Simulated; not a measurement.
# KBr3: candidate structures

Aim: relax 2 candidate structures of KBr3 by the same steps and rank them by energy.

Program: an electronic-structure code. Level of theory: DFT r2SCAN, scalar-relativistic, plane waves, PAW. These are calculated values, not measurements.

**1. The structure to begin with**

Symmetry: P6_3/mmc, No. 194, hexagonal system. The conventional cell has a = 6.412 Å, b = 6.412 Å, c = 7.087 Å, α = 90.00°, β = 90.00°, γ = 120.00°. Around K (site symmetry -6m2) lie 6 Br at 3.21 Å. Br (site symmetry mm2) has 4 Br at 3.19 to 3.22 Å and 2 K at 3.21 Å as nearest neighbours.

Structure file:

```cif
data_structure
_symmetry_space_group_name_H-M 'P 1'
_symmetry_Int_Tables_number 1
_cell_length_a 6.4124
_cell_length_b 6.4124
_cell_length_c 7.0870
_cell_angle_alpha 90.000
_cell_angle_beta 90.000
_cell_angle_gamma 120.000
_cell_volume 252.37
loop_
_atom_site_label
_atom_site_type_symbol
_atom_site_fract_x
_atom_site_fract_y
_atom_site_fract_z
_atom_site_occupancy
K1 K 0.33333 0.66667 0.75000 1
K2 K 0.66667 0.33333 0.25000 1
Br1 Br 0.16755 0.33511 0.25000 1
Br2 Br 0.16755 0.83245 0.25000 1
Br3 Br 0.66489 0.83245 0.25000 1
Br4 Br 0.83245 0.66489 0.75000 1
Br5 Br 0.83245 0.16755 0.75000 1
Br6 Br 0.33511 0.16755 0.75000 1
```

This is candidate A: structure listed in a database for this formula (P6_3/mmc, No. 194).

**2. Quick check of gap, pressure and forces (candidate A)**

The input, input.yaml:

```yaml
crystal:
  lattice:
    - [6.4123585143, 0.0, 0.0]
    - [-3.2061792572, 5.5532653716, 0.0]
    - [0.0, 0.0, 7.0870377701]
  atoms:
    - { symbol: K, position: [0.33333333, 0.66666667, 0.75] }
    - { symbol: K, position: [0.66666667, 0.33333333, 0.25] }
    - { symbol: Br, position: [0.16755417, 0.33510834, 0.25] }
    - { symbol: Br, position: [0.16755417, 0.83244583, 0.25] }
    - { symbol: Br, position: [0.66489166, 0.83244583, 0.25] }
    - { symbol: Br, position: [0.83244583, 0.66489166, 0.75] }
    - { symbol: Br, position: [0.83244583, 0.16755417, 0.75] }
    - { symbol: Br, position: [0.33510834, 0.16755417, 0.75] }
basis:
  ecutwfc: 500
kpoints:
  mp_grid: { grid: [3, 3, 4] }
hamiltonian:
  xc: r2scan
scf:
  occupations: { method: gaussian, width: 0.1 }
  lower_state_search: "off"
output:
  forces: true
  stress: true
  eigenvalues: true
```

The run is started by

```bash
dft run input.yaml --threads 1 --pin off --max-ram 2560MiB --backend cpu --events-out ev --progress --plain --runs-dir out
```

The program printed (excerpt; [...] marks lines left out):

```text
Warning: RAYON_NUM_THREADS=1 ignored (pool sized by the plan → 1); use --threads N
[...]
Pseudopotentials: kind: paw
Pseudopotential: K, paw, valence charge 9, recommended cutoff 500 eV (meta_gga), K.paw
Pseudopotential: Br, paw, valence charge 7, recommended cutoff 500 eV (meta_gga), Br.paw
Functional definition: r2SCAN
[...]
Crystal: 8 atoms, lattice volume = 252.366 Å³
Basis set: ecut = 500 eV, 6427 PW (Γ), exchange–correlation on 192×192×216 points (64 copies of the dense FFT grid, shifted against one another)
Bands: 38, of which v1, the nominal top of the filled ones, is band 30 counted from 1 (29 counted from 0)
Symmetry: 24 space group operations
Space group: P63/mmc (ITA 194), of the structure as read, at distance tolerance 6.3e-5 Å
k-points: 9 of 36
[...]
SCF iter   1: F=-19848.153702 eV  HF=-19848.123672 eV  |F-HF|=3.00e-2  |Δ(HF+E_count)|=         —  Δρ=2.38e-3  dr2=9.69e-3  dr2_τ=8.94e-3  ethr=1.77e-3  ⟨swp⟩=8.9  Hψ=1697  notcnv=0  defer=13
[...]
SCF iter   7: F=-19848.160446 eV  HF=-19848.160446 eV  |F-HF|=2.58e-9  |Δ(HF+E_count)|=   7.07e-8  Δρ=1.50e-6  dr2=1.07e-8  dr2_τ=3.71e-10  ethr=1.67e-10  ⟨swp⟩=13.1  Hψ=1762  notcnv=0
[...]
SCF converged after 7 iterations
Free energy (F): -19848.160446 eV
[...]
E sigma→0 (E₀):  -19848.147241 eV
Entropy (-TS):   -0.026410 eV (-3.301 meV/atom)
Fermi energy:    2.165282 eV
[...]
--- Forces (eV/Å), atoms counted from 1 ---
  atom   1  K      0.00000000    -0.00000000     0.00000000
  atom   2  K     -0.00000000     0.00000000     0.00000000
  atom   3  Br     0.00000000    -0.00933492     0.00000000
  atom   4  Br    -0.00808428     0.00466746     0.00000000
  atom   5  Br     0.00808428     0.00466746     0.00000000
  atom   6  Br    -0.00000000     0.00933492     0.00000000
  atom   7  Br     0.00808428    -0.00466746     0.00000000
  atom   8  Br    -0.00808428    -0.00466746     0.00000000
[...]
--- Stress (GPa, compression-positive) ---
       -0.558959       0.000000       0.000000
        0.000000      -0.558959       0.000000
        0.000000       0.000000      -0.090521
  P = ⅓ Tr σ = -0.4028 GPa (-4.028 kbar)
--- Band table (eV; the first three rows and the last of 9) ---
[...]
```

It took 17 s on 1 thread of Arm Neoverse V1, shared host; peak memory 0.98 GiB.

The probe gives pressure -0.4 GPa, largest force 0.01 eV/Å, gap on this mesh none (metal). By this gap the next run takes a mesh of 6×6×6.

**3. Full relaxation (candidate A)**

input.yaml, as its differences from that of step 2:

```diff
@@ -17,3 +17,3 @@
 kpoints:
-  mp_grid: { grid: [3, 3, 4] }
+  mp_grid: { grid: [6, 6, 6] }
 hamiltonian:
@@ -22,3 +22,2 @@
   occupations: { method: gaussian, width: 0.1 }
-  lower_state_search: "off"
 output:
@@ -27 +26,6 @@
   eigenvalues: true
+relax:
+  adjacent_minimum: "off"
+  f_tol: 0.01
+  max_steps: 80
+  cell: { stress_tol: 0.05 }
```

The run is started by

```bash
dft run input.yaml --threads 1 --pin off --max-ram 2560MiB --backend cpu --events-out ev --progress --plain --runs-dir out
```

The program printed (excerpt; [...] marks lines left out):

```text
Warning: RAYON_NUM_THREADS=1 ignored (pool sized by the plan → 1); use --threads N
[...]
[... 4 set-up lines as earlier in the session ...]
[...]
Crystal: 8 atoms, lattice volume = 252.366 Å³
Basis set: ecut = 500 eV, 6427 PW (Γ), exchange–correlation on 192×192×216 points (64 copies of the dense FFT grid, shifted against one another)
Bands: 38, of which v1, the nominal top of the filled ones, is band 30 counted from 1 (29 counted from 0)
[... 2 set-up lines as earlier in the session ...]
k-points: 28 of 216
[...]
  F+E_penalty+E_count = -19847.90567992 eV   max|allowed force component| = 2.623e-4 eV/Å   (the final SCF, on the basis selected at the relaxed cell)
  cell:  # Å, volume = 251.8301 Å³
    - [6.407844049613212, 2.884721454788453e-11, 0.0]
    - [-3.2039220248315883, 5.549355730439571, 0.0]
    - [0.0, 0.0, 7.081953355142867]
  atoms:
    - { symbol: K, position: [0.3333333333333333, 0.6666666666666666, 0.7500000000000001] }
    - { symbol: K, position: [0.6666666666666665, 0.3333333333333334, 0.25000000000000006] }
    - { symbol: Br, position: [0.16758247179557414, 0.3351649435911483, 0.25000000000000006] }
    - { symbol: Br, position: [0.16758247179557417, 0.832417528204426, 0.25000000000000006] }
    - { symbol: Br, position: [0.6648350564088517, 0.8324175282044259, 0.25000000000000006] }
    - { symbol: Br, position: [0.8324175282044257, 0.6648350564088518, 0.7500000000000001] }
    - { symbol: Br, position: [0.8324175282044258, 0.16758247179557414, 0.7500000000000001] }
    - { symbol: Br, position: [0.3351649435911483, 0.16758247179557414, 0.7500000000000001] }
```

Wall time 2 min (1 thread of Arm Neoverse V1, shared host); peak memory 1.1 GiB.

The steps of the relaxation:

```csv
step,E - E(step 1) (eV/cell),largest force component (eV/Å),pressure (GPa),volume (Å³)
1,0.0000,0.0024,-0.07,252.37
2,-0.0002,0.0003,-0.02,251.83
3,-0.0001,0.0003,-0.02,251.83
```

Step 1 is the start. Step 3 repeats the geometry before it on a plane-wave basis chosen anew for that cell, so its energy need not be comparable with the rows above.

|  | before | after | change |
| --- | --- | --- | --- |
| a (Å) | 6.412 | 6.408 | -0.1 % |
| b (Å) | 6.412 | 6.408 | -0.1 % |
| c (Å) | 7.087 | 7.082 | -0.1 % |
| volume (Å³/atom) | 31.55 | 31.48 | -0.2 % |
| shortest distance (Å) | 3.189 | 3.186 | -0.1 % |
| space group (0.01 Å) | P6_3/mmc | P6_3/mmc | same |

Forces and stress were held to the start's 24 operations: a distortion of lower symmetry was not tested.

**4. Changing settings: mp_grid.shift [0.5, 0.5, 0.5], chi_scale 0.1**

The input, input.yaml:

```yaml
crystal:
  lattice:
    - [6.4078440496, 0.0, 0.0]
    - [-3.2039220248, 5.5493557304, 0.0]
    - [0.0, 0.0, 7.0819533551]
  atoms:
    - { symbol: K, position: [0.3333333333, 0.6666666667, 0.75] }
    - { symbol: K, position: [0.6666666667, 0.3333333333, 0.25] }
    - { symbol: Br, position: [0.1675824718, 0.3351649436, 0.25] }
    - { symbol: Br, position: [0.1675824718, 0.8324175282, 0.25] }
    - { symbol: Br, position: [0.6648350564, 0.8324175282, 0.25] }
    - { symbol: Br, position: [0.8324175282, 0.6648350564, 0.75] }
    - { symbol: Br, position: [0.8324175282, 0.1675824718, 0.75] }
    - { symbol: Br, position: [0.3351649436, 0.1675824718, 0.75] }
basis:
  ecutwfc: 500
kpoints:
  mp_grid: { grid: [6, 6, 6], shift: [0.5, 0.5, 0.5] }
hamiltonian:
  xc: r2scan
scf:
  occupations: { method: gaussian, width: 0.1 }
  initial_density: { chi_scale: 0.1 }
output:
  forces: true
  eigenvalues: true
  stress: true
```

The run is started by

```bash
dft run input.yaml --threads 1 --pin off --max-ram 2560MiB --backend cpu --events-out ev --progress --plain --runs-dir out
```

The program printed (excerpt; [...] marks lines left out):

```text
Warning: crystal.symmetry: narrowed to the stabiliser of the k-point mesh — unitary ops 24 → 8; excluded 16 operations that carry a point of the 6×6×6 mesh (shift [0.5, 0.5, 0.5]) off the mesh (the run samples exactly the mesh kpoints.mp_grid names, as under crystal.symmetry.detect: [...]
Warning: RAYON_NUM_THREADS=1 ignored (pool sized by the plan → 1); use --threads N
[...]
[... 4 set-up lines as earlier in the session ...]
[...]
Crystal: 8 atoms, lattice volume = 251.830 Å³
Basis set: ecut = 500 eV, 6415 PW (Γ), exchange–correlation on 192×192×216 points (64 copies of the dense FFT grid, shifted against one another)
Bands: 38, of which v1, the nominal top of the filled ones, is band 30 counted from 1 (29 counted from 0)
Symmetry: 8 space group operations
k-points: 36 of 216
[...]
SCF iter   1: F=—  HF=-19851.535087 eV  |F-HF|=—  |Δ(HF+E_count)|=         —  Δρ=4.03e-2  dr2=7.40e0  dr2_τ=1.71e-1  ethr=3.10e-3  ⟨swp⟩=9.9  Hψ=7351  notcnv=0  defer=36
[...]
SCF iter  10: F=-19847.936520 eV  HF=-19847.936520 eV  |F-HF|=5.81e-9  |Δ(HF+E_count)|=   1.67e-7  Δρ=1.91e-6  dr2=1.77e-8  dr2_τ=3.66e-10  ethr=1.67e-10  ⟨swp⟩=17.2  Hψ=8701  notcnv=0
[...]
SCF converged after 10 iterations
Free energy (F): -19847.936520 eV
[...]
E sigma→0 (E₀):  -19847.925709 eV
Entropy (-TS):   -0.021622 eV (-2.703 meV/atom)
Fermi energy:    2.375999 eV
[...]
--- Forces (eV/Å), atoms counted from 1 ---
  atom   1  K     -0.00253027     0.00146085     0.00000000
  atom   2  K      0.00253027    -0.00146085     0.00000000
  atom   3  Br     0.00447789    -0.00081121     0.00000000
  atom   4  Br    -0.00275698     0.00159174     0.00000000
  atom   5  Br     0.00294147    -0.00347236     0.00000000
  atom   6  Br    -0.00447789     0.00081121     0.00000000
  atom   7  Br     0.00275698    -0.00159174     0.00000000
  atom   8  Br    -0.00294147     0.00347236     0.00000000
[...]
--- Stress (GPa, compression-positive) ---
        0.015749      -0.213138       0.000000
       -0.213138      -0.230362       0.000000
        0.000000       0.000000      -0.012255
  P = ⅓ Tr σ = -0.0756 GPa (-0.756 kbar)
--- Band table (eV; the first three rows and the last of 36) ---
[...]
```

Run time: 69 s. Hardware: 1 thread of Arm Neoverse V1, shared host; peak memory 1.1 GiB.

```csv
run,ending,energy change,pressure (GPa),gap (eV),force (eV/Å),cycles,time
step 3,converged,0,0.0,0.00,0.00,-,2 min
variant,converged,-3.9 meV/atom,-0.1,0.00,0.00,10,69 s
```

Changing the k-point mesh and start moves the energy by -3.9 meV/atom. Sampling errors of the energy have no fixed sign. Of the settings changed, the mesh is the one that moves energies this far.

**5. Candidate B: Cu3Au (L1_2) type (Pm-3m, No. 221)**

The structure is cubic, space group Pm-3m (No. 221). The conventional cell has a = 4.998 Å, b = 4.998 Å, c = 4.998 Å, α = 90.00°, β = 90.00°, γ = 90.00°. K (site symmetry m-3m) has 12 Br at 3.53 Å as nearest neighbours. Around Br (site symmetry 4/mmm) lie 4 K at 3.53 Å and 8 Br at 3.53 Å.

```
CELL_PARAMETERS angstrom
4.99829 0.00000 0.00000
0.00000 4.99829 0.00000
0.00000 0.00000 4.99829
ATOMIC_POSITIONS crystal
K 0.00000 0.00000 0.00000
Br 0.00000 0.50000 0.50000
Br 0.50000 0.00000 0.50000
Br 0.50000 0.50000 0.00000
```

**6. Quick check of gap, pressure and forces (candidate B)**

The input, input.yaml:

```yaml
crystal:
  lattice:
    - [4.9982885439, 0.0, 0.0]
    - [0.0, 4.9982885439, 0.0]
    - [0.0, 0.0, 4.9982885439]
  atoms:
    - { symbol: K, position: [0.0, 0.0, 0.0] }
    - { symbol: Br, position: [0.0, 0.5, 0.5] }
    - { symbol: Br, position: [0.5, 0.0, 0.5] }
    - { symbol: Br, position: [0.5, 0.5, 0.0] }
basis:
  ecutwfc: 500
kpoints:
  mp_grid: { grid: [4, 4, 4] }
hamiltonian:
  xc: r2scan
scf:
  occupations: { method: gaussian, width: 0.1 }
  lower_state_search: "off"
output:
  forces: true
  stress: true
  eigenvalues: true
```

The run is started by

```bash
dft run input.yaml --threads 1 --pin off --max-ram 2560MiB --backend cpu --events-out ev --progress --plain --runs-dir out
```

The program printed (excerpt; [...] marks lines left out):

```text
Warning: RAYON_NUM_THREADS=1 ignored (pool sized by the plan → 1); use --threads N
[...]
[... 4 set-up lines as earlier in the session ...]
[...]
Crystal: 4 atoms, lattice volume = 124.872 Å³
Basis set: ecut = 500 eV, 3191 PW (Γ), exchange–correlation on 160×160×160 points (64 copies of the dense FFT grid, shifted against one another)
Bands: 19, of which v1, the nominal top of the filled ones, is band 15 counted from 1 (14 counted from 0)
Symmetry: 48 space group operations
Space group: Pm-3m (ITA 221), of the structure as read, at distance tolerance 5.0e-5 Å
k-points: 10 of 64
[...]
SCF converged after 7 iterations
Free energy (F): -9923.552135 eV
[...]
E sigma→0 (E₀):  -9923.530612 eV
Entropy (-TS):   -0.043046 eV (-10.762 meV/atom)
Fermi energy:    2.140617 eV
[...]
--- Forces (eV/Å), atoms counted from 1 ---
  atom   1  K     -0.00000000     0.00000000    -0.00000000
  atom   2  Br     0.00000000    -0.00000000    -0.00000000
  atom   3  Br     0.00000000    -0.00000000     0.00000000
  atom   4  Br     0.00000000     0.00000000     0.00000000
[...]
--- Stress (GPa, compression-positive) ---
       -1.015197      -0.000000       0.000000
        0.000000      -1.015197       0.000000
        0.000000       0.000000      -1.015197
  P = ⅓ Tr σ = -1.0152 GPa (-10.152 kbar)
--- Band table (eV; the first three rows and the last of 10) ---
  k-point 0: bands = ["-27.4655", "-12.3986", "-11.3864", "-11.3864", "-10.1899", "-10.1899", "-10.1899", "-0.5236", "-0.5236", "-0.5236", "1.2306", "1.2306", "1.2306", "2.2948", "2.2948", "2.2948", "7.5994", "8.7759", "8.7759"]
[...]
```

It took 6.7 s on 1 thread of Arm Neoverse V1, shared host; peak memory 0.59 GiB.

The probe gives pressure -1.0 GPa, largest force 0.00 eV/Å, gap on this mesh none (metal). By this gap the next run takes a mesh of 10×10×10.

(Part 1 of 2 ends here.)
